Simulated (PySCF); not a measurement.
# wB97M-V/def2-TZVP run of GeH4 (SMILES [GeH4])

What is the vertical ionisation energy of GeH4 at wB97M-V/def2-TZVP? Input form: a Python script.

The calculation is run with PySCF 2.14.0.

3 further runs of the same task are left out: 3 set aside as unsound or not needed. Runs told in other sessions of the task aren't counted.

## (1) The structure to begin with

The species is GeH4 (5 atoms), meant as a singlet with charge 0. SMILES: `[GeH4]`. The shape is that of a PBE0-D4/def2-TZVP optimisation.

Bond lengths: Ge1–H2 1.534 Å, Ge1–H3 1.534 Å, Ge1–H4 1.534 Å, Ge1–H5 1.534 Å. Angles: H2–Ge1–H3 109.5°, H2–Ge1–H4 109.5°, H2–Ge1–H5 109.5°, H3–Ge1–H4 109.5°, H3–Ge1–H5 109.5°, H4–Ge1–H5 109.5°.

## (2) The energy at wB97M-V/def2-TZVP

Contents of job.py:

```python
from pyscf import gto, dft

molecule = gto.Mole()
molecule.atom = '''
Ge     0.000189     0.000189     0.000000
H      2.169595    -1.429200     1.286148
H     -2.340993    -0.056692     1.708690
H     -0.622098    -1.264416    -2.533367
H      0.793307     2.750307    -0.461282
'''
molecule.verbose = 4
molecule.spin = 0
molecule.max_memory = 1860
molecule.basis = 'def2-tzvp'
molecule.unit = 'bohr'
molecule.build()

myscf = dft.RKS(molecule, xc='wb97m-v')
myscf.grids.level = 5
myscf.conv_tol = 1e-10
myscf.nlcgrids.level = 1
myscf.kernel()
if not myscf.converged:
    myscf = myscf.newton().run(myscf.mo_coeff, myscf.mo_occ)

e_tot = myscf.e_tot
print('E = %.10f Eh' % e_tot)
```

Command:

```bash
OMP_NUM_THREADS=1 python job.py
```

Output:

```text
PySCF version 2.14.0

[INPUT] num. atoms = 5
[INPUT] num. electrons = 36
[INPUT] charge = 0
[INPUT] spin (= nelec alpha-beta = 2S) = 0
[INPUT] symmetry False subgroup None
[INPUT] Mole.unit = bohr
[INPUT] Symbol           X                Y                Z      unit          X                Y                Z       unit  Magmom
[INPUT]  1 Ge     0.000100014493   0.000100014493   0.000000000000 AA    0.000189000000   0.000189000000   0.000000000000 Bohr   0.0
[INPUT]  2 H      1.148100230926  -0.756300069847   0.680600211470 AA    2.169595000000  -1.429200000000   1.286148000000 Bohr   0.0
[INPUT]  3 H     -1.238800146523  -0.030000114441   0.904199808527 AA   -2.340993000000  -0.056692000000   1.708690000000 Bohr   0.0
[INPUT]  4 H     -0.329200084559  -0.669100132323  -1.340600083297 AA   -0.622098000000  -1.264416000000  -2.533367000000 Bohr   0.0
[INPUT]  5 H      0.419799985663   1.455399787434  -0.244099922208 AA    0.793307000000   2.750307000000  -0.461282000000 Bohr   0.0

nuclear repulsion = 45.420422448038
number of shells = 32
number of NR pGTOs = 132
number of NR cGTOs = 72
basis = def2-tzvp
ecp = {}

******** <class 'pyscf.dft.rks.RKS'> ********
method = RKS
initial guess = minao
damping factor = 0
level_shift factor = 0
DIIS = <class 'pyscf.scf.diis.CDIIS'>
diis_start_cycle = 1
diis_space = 8
diis_damp = 0
SCF conv_tol = 1e-10
SCF conv_tol_grad = None
SCF max_cycles = 50
direct_scf = True
direct_scf_tol = 1e-13
XC library pyscf.dft.libxc version 7.0.0
    S. Lehtola, C. Steigemann, M. J.T. Oliveira, and M. A.L. Marques.,  SoftwareX 7, 1–5 (2018)
XC functionals = wb97m-v
radial grids:
    Treutler-Ahlrichs [JCP 102, 346 (1995); DOI:10.1063/1.469408] (M4) radial grids

becke partition: Becke, JCP 88, 2547 (1988); DOI:10.1063/1.454033
pruning grids: <function nwchem_prune>
grids dens level: 5
symmetrized grids: False
atomic radii adjust function: <function treutler_atomic_radii_adjust>
** Following is NLC and NLC Grids **
NLC functional = wb97m-v
radial grids:
    Treutler-Ahlrichs [JCP 102, 346 (1995); DOI:10.1063/1.469408] (M4) radial grids

becke partition: Becke, JCP 88, 2547 (1988); DOI:10.1063/1.454033
pruning grids: <function nwchem_prune>
grids dens level: 1
symmetrized grids: False
atomic radii adjust function: <function treutler_atomic_radii_adjust>
small_rho_cutoff = 0
Set gradient conv threshold to 1e-05
Initial guess from minao.
tot grids = 138896
tot grids = 17304
init E= -2078.37911215882
  HOMO = -0.379422726492981  LUMO = 0.0666224665849642  gap/eV = 12.13751
cycle= 1 E= -2079.22683298587  delta_E= -0.848  |g|= 0.562  |ddm|= 1.44
  HOMO = -0.456520135774351  LUMO = 0.0883679040853185  gap/eV = 14.82716
cycle= 2 E= -2079.22952741443  delta_E= -0.00269  |g|= 0.57  |ddm|= 0.406
  HOMO = -0.441101733636121  LUMO = 0.0995880350195586  gap/eV = 14.71292
cycle= 3 E= -2079.2504512838  delta_E= -0.0209  |g|= 0.00958  |ddm|= 0.193
  HOMO = -0.43711059736446  LUMO = 0.102580613057989  gap/eV = 14.68575
cycle= 4 E= -2079.25050795398  delta_E= -5.67e-05  |g|= 0.00374  |ddm|= 0.0184
  HOMO = -0.437871502861113  LUMO = 0.102252722362954  gap/eV = 14.69753
cycle= 5 E= -2079.25051151198  delta_E= -3.56e-06  |g|= 0.000486  |ddm|= 0.00456
  HOMO = -0.437897889333583  LUMO = 0.102242123044991  gap/eV = 14.69796
cycle= 6 E= -2079.25051159898  delta_E= -8.7e-08  |g|= 6.35e-05  |ddm|= 0.00098
  HOMO = -0.437903945885299  LUMO = 0.102237211410025  gap/eV = 14.69799
cycle= 7 E= -2079.25051160252  delta_E= -3.54e-09  |g|= 7.12e-06  |ddm|= 0.000253
  HOMO = -0.437904565622504  LUMO = 0.102236175940813  gap/eV = 14.69798
cycle= 8 E= -2079.25051160255  delta_E= -3.46e-11  |g|= 5.35e-07  |ddm|= 2.95e-05
  HOMO = -0.437904353122062  LUMO = 0.102236257775221  gap/eV = 14.69797
Extra cycle  E= -2079.25051160256  delta_E= -5.46e-12  |g|= 1.46e-07  |ddm|= 1.68e-06
converged SCF energy = -2079.25051160256
E = -2079.2505116026 Eh
```

Run time: 30 s. Hardware: 1 thread of Arm Neoverse V1, shared host; peak memory 0.37 GiB.

## (3) The doublet cation, same level

Contents of run.py:

```python
from pyscf import gto, dft

mol = gto.Mole()
mol.atom = '''
Ge   0.000100   0.000100   0.000000
H    1.148100  -0.756300   0.680600
H   -1.238800  -0.030000   0.904200
H   -0.329200  -0.669100  -1.340600
H    0.419800   1.455400  -0.244100
'''
mol.basis = 'def2-tzvp'
mol.spin = 1
mol.verbose = 3
mol.charge = 1
mol.max_memory = 1860
mol.build()

ks = dft.UKS(mol, xc='wb97m-v')
ks.conv_tol = 1e-10
ks.nlcgrids.level = 1
ks.grids.level = 5
ks.kernel()
if not ks.converged:
    ks = ks.newton().run(ks.mo_coeff, ks.mo_occ)

e_final = ks.e_tot
print('E(%s) = %.9f' % ('WB97M-V', e_final))
```

Command:

```bash
OMP_NUM_THREADS=1 python run.py
```

Output:

```text
WARN: HOMO -0.379422745773359 >= LUMO -0.379422745773358

converged SCF energy = -2078.79371463485  <S^2> = 0.75396687  2S+1 = 2.0039629
E(WB97M-V) = -2078.793714635
```

Wall time 2.8 min (1 thread of Arm Neoverse V1, shared host); peak memory 0.42 GiB.

## (4) What came out

At wB97M-V/def2-TZVP:

| quantity | value |
| --- | --- |
| singlet GeH4: total energy | -2079.25051 Eh |
| singlet GeH4: dipole moment | 0.00 D |
| singlet GeH4: HOMO energy | -11.92 eV |
| singlet GeH4: LUMO energy | 2.78 eV |
| singlet GeH4: HOMO–LUMO gap | 14.70 eV |
| doublet cation: total energy | -2078.79371 Eh |
| doublet cation: HOMO energy (highest over α and β) | -18.73 eV |
| doublet cation: LUMO energy (lowest over α and β) | -12.87 eV |
| doublet cation: ⟨S²⟩ | 0.754 |
| vertical ionisation energy (to the doublet cation) | 12.430 eV |

What this shows: Removing an electron at fixed nuclei costs 12.43 eV (1199 kJ/mol). The negative HOMO energy of the first species, 11.92 eV, lies 0.51 eV below that difference.
